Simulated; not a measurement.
# C: lattice vibrations and screening, part 3 of 4

This session takes C and sets out to find the equilibrium cell, tighten the relaxation for response calculations and compute the phonons at Γ and, if it has a gap, its response to an electric field.

DFT PBE+D3(BJ), scalar-relativistic, plane waves, PAW. Earlier steps stand in the parts before.

### Step 4. Relaxation repeated from the new cell

input.yaml reads:

```yaml
crystal:
  lattice:
    - [1.2328585657, 0.7117912248, 6.6791660636]
    - [-1.2328585657, 0.7117912248, 6.6791660636]
    - [0.0, -1.4235824495, 6.6791660636]
  atoms:
    - { symbol: C, position: [0.9164119111, 0.9164119111, 0.9164119111] }
    - { symbol: C, position: [0.2496961815, 0.2496961815, 0.2496961815] }
    - { symbol: C, position: [0.7503038185, 0.7503038185, 0.7503038185] }
    - { symbol: C, position: [0.0835880889, 0.0835880889, 0.0835880889] }
basis:
  ecutwfc: 420
kpoints:
  mp_grid: { grid: [6, 6, 6] }
hamiltonian:
  xc: pbe
  dispersion: d3bj
scf:
  occupations: { method: gaussian, width: 0.02 }
output:
  forces: true
  stress: true
  eigenvalues: true
relax:
  adjacent_minimum: "off"
  f_tol: 0.005
  max_steps: 80
  cell: { stress_tol: 0.05 }
```

Started as:

```bash
> dft run input.yaml --threads 1 --pin off --max-ram 2560MiB --backend cpu --events-out ev --progress --plain --runs-dir out
```

The log of the run:

```text
Warning: RAYON_NUM_THREADS=1 ignored (pool sized by the plan → 1); use --threads N
basis.fft_grid_basis auto: the FFT boxes are laid along the combinations [[1, 0, -1], [0, 1, -1], [0, 0, 1]] of the cell's own vectors, 2.466, 2.466 and 6.829 Å long. The dense box has 18×18×48 points. Along the cell's own vectors, as sized, it would have 48×48×48, 7.11 times as many. Of the 12 symmetry operations that the crystal satisfies within crystal.symmetry.tolerance (time reversal apart; of a slab, those that keep its plane) the dense box along the cell's own vectors carries 12, and the one as laid loses 8 of those. basis.fft_grid_basis: typed keeps the cell's own vectors: state it where this run's energies or levels are differenced outside the engine with another run's, or held beside a run that keeps those vectors.
Engine: dft, x86_64-unknown-linux-gnu
Pseudopotentials: kind: paw
Pseudopotential: C, paw, valence charge 4, recommended cutoff 420 eV (normal), C.paw
Functional definition: PBE
  parameter kappa = 0.804
  parameter beta = 0.06672455060314922
  exchange = pbe_x(kappa = kappa, mu = beta*pi^2/3)
  correlation = pbe_c(beta = beta)
Crystal: 4 atoms, lattice volume = 35.167 Å³
Basis set: ecut = 420 eV, 665 PW (Γ), FFT grids on a1−a3, a2−a3, a3, exchange–correlation on 36×36×96 points (8 copies of the dense FFT grid, shifted against one another)
Bands: 12, of which v1, the nominal top of the filled ones, is band 8 counted from 1 (7 counted from 0)
Symmetry: 12 space group operations
Space group: R-3m (ITA 166), of the structure as read, at distance tolerance 3.3e-5 Å
k-points: 32 of 216
Non-local potential: C, projectors of the file, l = 0: 2, l = 1: 2, l = 2: 1
PAW form: soft (Blöchl's): semilocal exchange-correlation on the pseudo side does not see the compensation charge
PAW one-centre angular grid: C, 110 points (default); XC on 64 Gauss nodes
Initial density: superposition of atomic densities (neutral atoms: chi_scale 0, normalization atom), corrected by the library's trained network
Initial wavefunctions: pseudopotential atomic-orbital guess
Functional: x = pbe(κ = 0.804, μ = 0.2195149727645171), c = pbe(β = 0.06672455060314922)
SCF iter   1: F=—  HF=-1004.273954 eV  |F-HF|=—  |Δ(HF+E_count)|=         —  Δρ=2.60e-3  dr2=1.76e-3  ethr=1.77e-3  ⟨swp⟩=5.8  Hψ=2186  notcnv=0
preconditioner: auto → none  [insulator: Δε(μ)=0.437 eV  Ē_g=15.739 eV  σ=0.020 eV  W_gap=1.00  n_scr=4 (ndim 8)  ℏωp=25.0 eV  f_vac=0.011  D(μ)=0.00/eV (n_scr^D=0)  ε∞_Penn≈3.5]
SCF iter   2: F=—  HF=-1004.274290 eV  |F-HF|=—  |Δ(HF+E_count)|=   3.36e-4  Δρ=1.09e-3  dr2=1.81e-4  ethr=1.10e-5  ⟨swp⟩=2.6  Hψ=989  notcnv=0
SCF iter   3: F=—  HF=-1004.274535 eV  |F-HF|=—  |Δ(HF+E_count)|=   2.45e-4  Δρ=3.73e-4  dr2=4.54e-5  ethr=1.13e-6  ⟨swp⟩=2.0  Hψ=669  notcnv=0
SCF iter   4: F=—  HF=-1004.274554 eV  |F-HF|=—  |Δ(HF+E_count)|=   1.88e-5  Δρ=1.81e-4  dr2=3.35e-6  ethr=2.84e-7  ⟨swp⟩=2.3  Hψ=573  notcnv=0
SCF iter   5: F=—  HF=-1004.274566 eV  |F-HF|=—  |Δ(HF+E_count)|=   1.21e-5  Δρ=3.16e-5  dr2=1.62e-7  ethr=2.09e-8  ⟨swp⟩=2.1  Hψ=606  notcnv=0
SCF iter   6: F=-1004.274566 eV  HF=-1004.274566 eV  |F-HF|=8.90e-9  |Δ(HF+E_count)|=   3.41e-7  Δρ=7.45e-6  dr2=1.56e-8  ethr=6.25e-10  ⟨swp⟩=5.9  Hψ=1911  notcnv=0
SCF 1 converged in 6 iterations: F = -1004.274566 eV  dr2 = 1.56e-8
relax step   1: F+E_penalty+E_count = -1004.27456621 eV  Δ(F+E_penalty+E_count) = +0.000e0 eV  max|allowed force component| = 5.916e-4 eV/Å  Δτ_max = 0.0000 Å  P = +0.011 GPa  Ω = 35.167 Å³  (6 SCF iters, dr2 threshold 1.00e-7 eV, accepted)
Initial density: handed on by an earlier stage of this run
Initial wavefunctions: pseudopotential atomic-orbital guess (no wavefunctions were taken with the density)
iter 1 solved again at ethr=1.23e-7 eV; its pass at ethr=3.10e-3 eV (dr2=1.97e-5 eV) is discarded
SCF iter   1: F=—  HF=-1004.274557 eV  |F-HF|=—  |Δ(HF+E_count)|=         —  Δρ=7.36e-6  dr2=1.47e-8  ethr=1.23e-7  ⟨swp⟩=3.9  Hψ=3352  notcnv=0
preconditioner: auto → none  [insulator: Δε(μ)=0.440 eV  Ē_g=15.723 eV  σ=0.020 eV  W_gap=1.00  n_scr=4 (ndim 8)  ℏωp=25.0 eV  f_vac=0.010  D(μ)=0.00/eV (n_scr^D=0)  ε∞_Penn≈3.5]
SCF iter   2: F=—  HF=-1004.274566 eV  |F-HF|=—  |Δ(HF+E_count)|=   9.50e-6  Δρ=3.16e-6  dr2=2.31e-9  ethr=9.21e-11  ⟨swp⟩=2.7  Hψ=684  notcnv=0
SCF iter   3: F=—  HF=-1004.274566 eV  |F-HF|=—  |Δ(HF+E_count)|=   6.16e-9  Δρ=1.32e-6  dr2=8.03e-10  ethr=1.44e-11  ⟨swp⟩=2.0  Hψ=627  notcnv=0
SCF iter   4: F=—  HF=-1004.274566 eV  |F-HF|=—  |Δ(HF+E_count)|=  9.99e-10  Δρ=4.88e-7  dr2=6.00e-11  ethr=5.02e-12  ⟨swp⟩=2.6  Hψ=612  notcnv=0
iter 5 did not close the SCF: its close was put off for the readings that it lacked (scf_convergence_deferred on its scf_iter line)
SCF iter   5: F=-1004.274566 eV  HF=-1004.274566 eV  |F-HF|=9.09e-12  |Δ(HF+E_count)|=  1.91e-10  Δρ=8.88e-8  dr2=1.44e-12  ethr=1.00e-12  ⟨swp⟩=2.6  Hψ=588  notcnv=0
SCF iter   6: F=-1004.274566 eV  HF=-1004.274566 eV  |F-HF|=1.36e-12  |Δ(HF+E_count)|=  9.55e-12  Δρ=2.50e-8  dr2=1.15e-13  ethr=1.00e-12  ⟨swp⟩=3.0  Hψ=1239  notcnv=0
SCF 2 converged in 6 iterations: F = -1004.274566 eV  dr2 = 1.15e-13
relax step   2: F+E_penalty+E_count = -1004.27456622 eV  Δ(F+E_penalty+E_count) = -8.484e-9 eV  max|allowed force component| = 5.445e-4 eV/Å  Δτ_max = 0.0000 Å  P = +0.012 GPa  Ω = 35.167 Å³  stress off target by 2.50e-2 GPa  SCF on the basis re-selected at this cell (its energy is not comparable with the rows above)  (6 SCF iters)
basis re-selected at this cell: Δ(F+E_penalty+E_count) = -8.484e-9 eV, ΔP = +0.000 GPa vs the last step (what re-selecting the basis moved, of the pressure what is left beyond the Pulay correction that the steps carried, after the strain that the cell walked since its last selection, with what the two solves' SCF thresholds leave and, on support functions, any second-order correction that the steps lacked; it is no measure of the basis error at this ecutwfc). This SCF's stress stands 2.50e-2 GPa from its target on what of the cell is left free (relax.cell.stress_tol is 5.00e-2 GPa) and its largest allowed force component is 5.45e-4 eV/Å (relax.f_tol is 5.00e-3 eV/Å): within both
SCF converged after 6 iterations
Free energy (F): -1004.274566 eV
Harris-Foulkes:  -1004.274566 eV  (|F-HF|=1.36e-12)
Internal energy: -1004.274566 eV  (E = F + TS)
E sigma→0 (E₀):  -1004.274566 eV
Fermi energy:    7.026266 eV
--- Per-component energies (eV) ---
  E_band       = -33.467709
  E_kinetic    = 363.788615
  E_local      = -606.072426  (includes V_loc(G=0)·N_el)
  E_nonlocal   = 109.202795
  E_hartree    = 182.322292
  E_xc         = -192.061528
  E_vxc        = -237.815320  (∫ρ·V_xc dr)
  E_paw        = -397.377658  (= ΣΔE_a)
  E_vpaw       = -27.215986  (= ΣTr[D̂ρ^β])
  E_aug_tail   = 0.000028  (compensation charges beyond the density's cutoff)
  E_ewald      = -463.447986
  E_disp       = -0.628698  (pairwise vdW)
  E_smearing   = -0.000000  (= −TS)
  E_closure    = 0.000000  (closes the sum)
  Σ components = -1004.274566   (vs F -1004.274566, Δ=0.00e0)
--- Forces (eV/Å), atoms counted from 1 ---
  atom   1  C     -0.00000000    -0.00000000    -0.00054384
  atom   2  C      0.00000000     0.00000000     0.00054451
  atom   3  C     -0.00000000    -0.00000000    -0.00054451
  atom   4  C      0.00000000     0.00000000     0.00054384
  max |Σ_I F_I| component: 0.00e0 eV/Å
--- Stress (GPa, compression-positive) ---
        0.025049      -0.000000       0.000000
       -0.000000       0.025049      -0.000000
        0.000000      -0.000000      -0.015329
  P = ⅓ Tr σ = 0.0116 GPa (0.116 kbar)
--- Band table (eV; the first three rows and the last of 32) ---
  k-point 0: bands = ["-12.6255", "-12.3131", "-1.5081", "0.5128", "4.0103", "4.0103", "4.0207", "4.0207", "11.3632", "15.3714", "15.3714", "15.4024"]
  k-point 1: bands = ["-11.9633", "-11.6677", "-0.6962", "1.2417", "1.7004", "1.7452", "2.8750", "2.8890", "12.1979", "15.3769", "15.4081", "16.2351"]
  k-point 2: bands = ["-10.0113", "-9.7618", "-2.6375", "-2.5291", "1.2595", "1.2692", "1.6320", "3.2973", "11.5360", "12.3842", "14.4896", "14.7750"]
  k-point 31: bands = ["-12.4793", "-12.4701", "-0.6176", "-0.5781", "4.0010", "4.0010", "4.0297", "4.0297", "13.9991", "14.0839", "15.3458", "15.3458"]
--- Relaxed structure (1 steps of the walk, 1 accepted, 1 SCFs on fresh bases) ---
  F+E_penalty+E_count = -1004.27456622 eV   max|allowed force component| = 5.445e-4 eV/Å   (the final SCF, on the basis selected at the relaxed cell)
  cell:  # Å, volume = 35.1673 Å³
    - [1.2328585656887725, 0.7117912247898159, 6.679166063598224]
    - [-1.2328585656887725, 0.7117912247898159, 6.679166063598224]
    - [0.0, -1.4235824495296308, 6.679166063603552]
  atoms:
    - { symbol: C, position: [0.9164119111, 0.9164119111, 0.9164119110999999] }
    - { symbol: C, position: [0.24969618149999998, 0.24969618149999998, 0.24969618149999998] }
    - { symbol: C, position: [0.7503038185000002, 0.7503038185000002, 0.7503038185000002] }
    - { symbol: C, position: [0.0835880889, 0.0835880889, 0.0835880889] }
```

Run time: 1.6 s. Hardware: 1 thread of Intel Xeon Platinum 8488C (Sapphire Rapids), shared host; peak memory 0.35 GiB.

Step by step:

| step | energy from step 1 (eV/cell) | largest force component (eV/Å) | pressure (GPa) | volume (Å³) |
| --- | --- | --- | --- | --- |
| 1 | 0.0000 | 0.0006 | 0.01 | 35.17 |
| 2 | 0.0000 | 0.0005 | 0.01 | 35.17 |

Step 1 is the start. Step 2 repeats the geometry before it on a plane-wave basis chosen anew for that cell, so its energy need not be comparable with the rows above.

Lengths and angles in the start's conventional setting:

|  | before | after | change |
| --- | --- | --- | --- |
| a (Å) | 2.466 | 2.466 | 0.0 % |
| b (Å) | 2.466 | 2.466 | 0.0 % |
| c (Å) | 20.037 | 20.037 | 0.0 % |
| volume (Å³/atom) | 8.79 | 8.79 | 0.0 % |
| shortest distance (Å) | 1.424 | 1.424 | 0.0 % |
| space group (0.01 Å) | R-3m | R-3m | same |

The run keeps the 12 symmetry operations of the start, so it could not have lowered the symmetry.

(Continued in part 4 of 4.)
